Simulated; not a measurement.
# CH7ClGeSi: a spread of methods and bases, part 2 of 2

Gaussian basis; the settings change from run to run.

## Step 8: CAM-B3LYP/def2-TZVP

Set apart from the defaults: atoms shaken by 0.08 Å, D3(BJ) dispersion.

in.yaml

```yaml
crystal:
  periodic: [false, false, false]
  atoms:
    - {symbol: C, position_ang: [-0.136094, 1.696608, 0.688977]}
    - {symbol: Si, position_ang: [0.411796, -0.239907, 0.695513]}
    - {symbol: Cl, position_ang: [2.407662, -0.642264, 0.699880]}
    - {symbol: Ge, position_ang: [-0.686383, -1.166975, -1.244059]}
    - {symbol: H, position_ang: [0.453212, 2.132011, -0.154955]}
    - {symbol: H, position_ang: [0.568626, 1.887180, 1.545991]}
    - {symbol: H, position_ang: [-1.002440, 1.808251, 0.831395]}
    - {symbol: H, position_ang: [-0.035402, -0.827540, 2.013861]}
    - {symbol: H, position_ang: [-1.956020, -1.110082, -1.297929]}
    - {symbol: H, position_ang: [-0.094359, -0.673844, -2.503477]}
    - {symbol: H, position_ang: [-0.049367, -2.740271, -1.138109]}
basis:
  gaussian: {orbitals: def2-TZVP}
hamiltonian: {xc: {name: CAM-B3LYP}, dispersion: d3bj}
output: {forces: true}
```

Run with:

```bash
$ dft run in.yaml --threads 4 --pin off --events-out ev --progress --plain --max-ram 10444MiB
```

What it wrote, cut to the lines that bear on the results:

```text
Functional definition: CAM-B3LYP
  name "CAM-B3LYP"
  cite "Yanai, Tew & Handy, Chem. Phys. Lett. 393, 51 (2004) doi:10.1016/j.cplett.2004.06.011"
  cite "Iikura, Tsuneda, Yanai & Hirao, J. Chem. Phys. 115, 3540 (2001) doi:10.1063/1.1383587"
  cite "Becke, Phys. Rev. A 38, 3098 (1988) doi:10.1103/PhysRevA.38.3098"
  cite "Lee, Yang & Parr, Phys. Rev. B 37, 785 (1988) doi:10.1103/PhysRevB.37.785"
  cite "Vosko, Wilk & Nusair, Can. J. Phys. 58, 1200 (1980) doi:10.1139/p80-159"
[...]
  # Exact exchange under (alpha + beta erf(omega r))/r, Becke's under what is left of 1/r.
[...]
1401 factors; their error is unknown
375 factors; integrals over basis functions are off by at most 1.2e-5 eV
[...]
mean field -78072.64562603 eV, -2869.1168072167 hartree, gradient 2.7e-5 eV, S^2 0.000000; 0 other end points of the search recorded, 0 dependent functions left out
[...]
Atom 1 at     0.411796    -0.239907     0.695513 Å, force    -2.284515     1.199586    -0.163441 eV/Å
Atom 2 at     2.407662    -0.642264     0.699880 Å, force     0.390294     0.268425    -0.209575 eV/Å
Atom 3 at    -0.686383    -1.166975    -1.244059 Å, force     9.134227    -2.852454     1.656986 eV/Å
Atom 4 at     0.453212     2.132011    -0.154955 Å, force    -1.364037    -0.021980     0.356295 eV/Å
Atom 5 at     0.568626     1.887180     1.545991 Å, force    -1.265628     0.736155    -0.246325 eV/Å
Atom 6 at    -1.002440     1.808251     0.831395 Å, force   -12.259831     2.020601     1.779359 eV/Å
Atom 7 at    -0.035402    -0.827540     2.013861 Å, force    -0.005971     0.162009    -0.586386 eV/Å
Atom 8 at    -1.956020    -1.110082    -1.297929 Å, force    -8.044020     0.249767    -0.145490 eV/Å
Atom 9 at    -0.094359    -0.673844    -2.503477 Å, force     0.461031     0.564826    -0.851962 eV/Å
Atom 10 at    -0.049367    -2.740271    -1.138109 Å, force    -1.067448     1.565772    -0.279401 eV/Å
Dipole moment:    -0.293205     0.237152     0.008950 e Å
```

Run time: 3.4 s. Hardware: 4 threads of Arm Neoverse V2, shared host; peak memory 0.71 GiB.

Largest force 16.815 eV/Å, dipole 1.81 D.

## Step 9: B97/def2-mTZVPP

Set apart from the defaults: charge -1, multiplicity 2, restricted open-shell orbitals, a grid of angular degree 11.

in.yaml

```yaml
crystal:
  periodic: [false, false, false]
  atoms:
    - {symbol: C, position_ang: [0.091737, 1.581460, 0.754239]}
    - {symbol: Si, position_ang: [0.416570, -0.250783, 0.678232]}
    - {symbol: Cl, position_ang: [2.460659, -0.566274, 0.589624]}
    - {symbol: Ge, position_ang: [-0.559402, -1.275051, -1.234340]}
    - {symbol: H, position_ang: [0.464091, 2.080306, -0.142682]}
    - {symbol: H, position_ang: [0.583576, 2.021035, 1.624768]}
    - {symbol: H, position_ang: [-0.982959, 1.767694, 0.832659]}
    - {symbol: H, position_ang: [-0.060673, -0.915295, 1.919351]}
    - {symbol: H, position_ang: [-2.089170, -1.097686, -1.214276]}
    - {symbol: H, position_ang: [-0.015867, -0.624534, -2.517422]}
    - {symbol: H, position_ang: [-0.243163, -2.777872, -1.269555]}
basis:
  gaussian: {orbitals: def2-mTZVPP, final_grid: {core_spheres: 5, valence_spheres: 4, degree: 11}}
total_charge: -1
magnetization: {spin_polarized: false, initial_magnetization: 1}
hamiltonian: {xc: {name: B97}}
output: {forces: true}
```

Launched as before.

What it wrote, cut to the lines that bear on the results:

```text
Functional definition: B97
  name "B97"
  cite "Becke, J. Chem. Phys. 107, 8554 (1997) doi:10.1063/1.475007"
[...]
      + integral(e_c_pw_opposite_spin*poly(b97_u_opposite, cos0, cos1, cos2))
1352 factors; integrals over basis functions are off by at most 1.2e-3 eV
[...]
mean field -78064.53812021 eV, -2868.8188618732 hartree, gradient 8.8e-6 eV, S^2 0.750000; 8 other end points of the search recorded, 0 dependent functions left out
[...]
reference -78064.53814124 eV, -2868.8188626460 hartree; 39, 38 occupied and 105, 106 virtual orbitals, 1352 factors
Total energy: -78064.53814124 eV, -2868.8188626460 hartree
Atom 0 at     0.091737     1.581460     0.754239 Å, force    -0.187474     0.648242     0.214755 eV/Å
Atom 1 at     0.416570    -0.250783     0.678232 Å, force    -3.380606    -1.049232    -0.509912 eV/Å
Atom 2 at     2.460659    -0.566274     0.589624 Å, force     3.637004    -0.077684     0.248826 eV/Å
Atom 3 at    -0.559402    -1.275051    -1.234340 Å, force     0.457974     0.667891     1.366592 eV/Å
Atom 4 at     0.464091     2.080306    -0.142682 Å, force     0.031960     0.166485    -0.143705 eV/Å
Atom 5 at     0.583576     2.021035     1.624768 Å, force     0.237158     0.151716     0.074489 eV/Å
Atom 6 at    -0.982959     1.767694     0.832659 Å, force     0.091648     0.109594    -0.000076 eV/Å
Atom 7 at    -0.060673    -0.915295     1.919351 Å, force     0.135342    -0.012265     0.100563 eV/Å
Atom 8 at    -2.089170    -1.097686    -1.214276 Å, force    -0.637054    -0.343236    -0.795752 eV/Å
Atom 9 at    -0.015867    -0.624534    -2.517422 Å, force    -0.156957     0.123547    -0.449878 eV/Å
Atom 10 at    -0.243163    -2.777872    -1.269555 Å, force    -0.228996    -0.385056    -0.105902 eV/Å
Dipole moment:    -0.273086     0.146995    -0.331558 e Å
```

Run time: 7 s. Hardware: 4 threads of Arm Neoverse V2, shared host.

Largest force 3.646 eV/Å.

## Step 10: B97/x2c-TZVPPall

Options: multiplicity 3, density fitting with def2-universal-jkfit, the search for lower states set to light.

Edit in.yaml of step 9 so:

```diff
@@ -15,6 +15,6 @@
 basis:
-  gaussian: {orbitals: def2-mTZVPP, final_grid: {core_spheres: 5, valence_spheres: 4, degree: 11}}
-total_charge: -1
-magnetization: {spin_polarized: false, initial_magnetization: 1}
+  gaussian: {orbitals: x2c-TZVPPall, fitting: {mean_field: def2-universal-jkfit}}
+magnetization: {spin_polarized: true, initial_magnetization: 2}
 hamiltonian: {xc: {name: B97}}
+scf: {lower_state_search: light}
 output: {forces: true}
```

Launched as before.

What it wrote, cut to the lines that bear on the results:

```text
Functional definition: B97
  name "B97"
  cite "Becke, J. Chem. Phys. 107, 8554 (1997) doi:10.1063/1.475007"
[...]
      + integral(e_c_pw_opposite_spin*poly(b97_u_opposite, cos0, cos1, cos2))
723 factors; integrals over basis functions are off by at most 1.4e0 eV
[...]
mean field -78709.62619244 eV, -2892.5254112715 hartree, gradient 1.0e-5 eV, S^2 2.003988; 8 other end points of the search recorded, 0 dependent functions left out
[...]
reference -78709.62622579 eV, -2892.5254124971 hartree; 39, 37 occupied and 222, 224 virtual orbitals, 723 factors
Total energy: -78709.62622579 eV, -2892.5254124971 hartree
Relativity: scalar
Atom 0 at     0.091737     1.581460     0.754239 Å, force    -0.449551     0.376452    -0.657537 eV/Å
Atom 1 at     0.416570    -0.250783     0.678232 Å, force    -1.146162     0.296263     1.160930 eV/Å
Atom 2 at     2.460659    -0.566274     0.589624 Å, force     2.346862    -0.100802     0.175448 eV/Å
Atom 3 at    -0.559402    -1.275051    -1.234340 Å, force    -0.553604    -0.449079    -0.627759 eV/Å
Atom 4 at     0.464091     2.080306    -0.142682 Å, force     0.040002     0.156098     0.014197 eV/Å
Atom 5 at     0.583576     2.021035     1.624768 Å, force     0.205948    -0.133399     0.091202 eV/Å
Atom 6 at    -0.982959     1.767694     0.832659 Å, force     0.132395     0.058233     0.014970 eV/Å
Atom 7 at    -0.060673    -0.915295     1.919351 Å, force    -0.025775    -0.443582    -0.327265 eV/Å
Atom 8 at    -2.089170    -1.097686    -1.214276 Å, force    -0.734613    -0.062722    -0.318929 eV/Å
Atom 9 at    -0.015867    -0.624534    -2.517422 Å, force     0.122025     0.370552     0.105082 eV/Å
Atom 10 at    -0.243163    -2.777872    -1.269555 Å, force     0.062474    -0.068015     0.369661 eV/Å
Dipole moment:    -0.210391     0.173017    -0.095515 e Å
```

It took 25 s on 4 threads of Arm Neoverse V2, shared host; peak memory 0.83 GiB.

Largest force 2.356 eV/Å, dipole 1.39 D, ⟨S²⟩ 2.004.

## Step 11: The runs in one table

| level | charge | multiplicity | geometry | functions | energy (eV) | time |
| --- | --- | --- | --- | --- | --- | --- |
| PBE0/def2-SVP | 0 | 1 | shaken | 117 | -78037.902 | 1.6 s |
| BHLYP/def2-mTZVP | 0 | 1 | relaxed | 120 | -78070.470 | 1.9 s |
| HF/cc-pVTZ-DK | 0 | 1 | relaxed | 239 | -78630.453 | 9.5 s |
| MP2/STO-3G | 0 | 1 | relaxed | 48 | -77107.685 | 0.3 s |
| B2GP-PLYP/pcseg-2 | 1 | 2 | relaxed | 239 | -78038.181 | 28 s |
| PBE/cc-pVTZ-DK | 0 | 1 | relaxed | 239 | -78703.271 | 2 s |
| CAM-B3LYP/def2-TZVP | 0 | 1 | shaken | 195 | -78072.893 | 3.4 s |
| B97/def2-mTZVPP | -1 | 2 | relaxed | 144 | -78064.538 | 7 s |
| B97/x2c-TZVPPall | 0 | 3 | relaxed | 261 | -78709.626 | 25 s |

## Step 12: Results

This closing draws on all 2 parts.

```
                                         quantity                    value
                                             runs                        9
                                         quickest        MP2/STO-3G, 0.3 s
                                          slowest  B2GP-PLYP/pcseg-2, 28 s
spread of total energies, same state and geometry                1595.6 eV
```

What this shows: Run time spans a factor of 92, from MP2/STO-3G to B2GP-PLYP/pcseg-2. The jobs differ in tasks and options as well as level. Total energies at one charge and spin differ by 1596 eV between levels, so only differences within one level mean anything. Some of these runs are scalar-relativistic and others not, which shifts the totals of all-electron atoms past neon by eV; core potentials, where a basis has them, take the core out of the total altogether. At the PBE0-D4/def2-TZVP geometry and in the same state, runs without warnings or point charges leave forces up to 0.44 eV/Å (PBE/cc-pVTZ-DK), against 16.8 eV/Å where the atoms were moved.
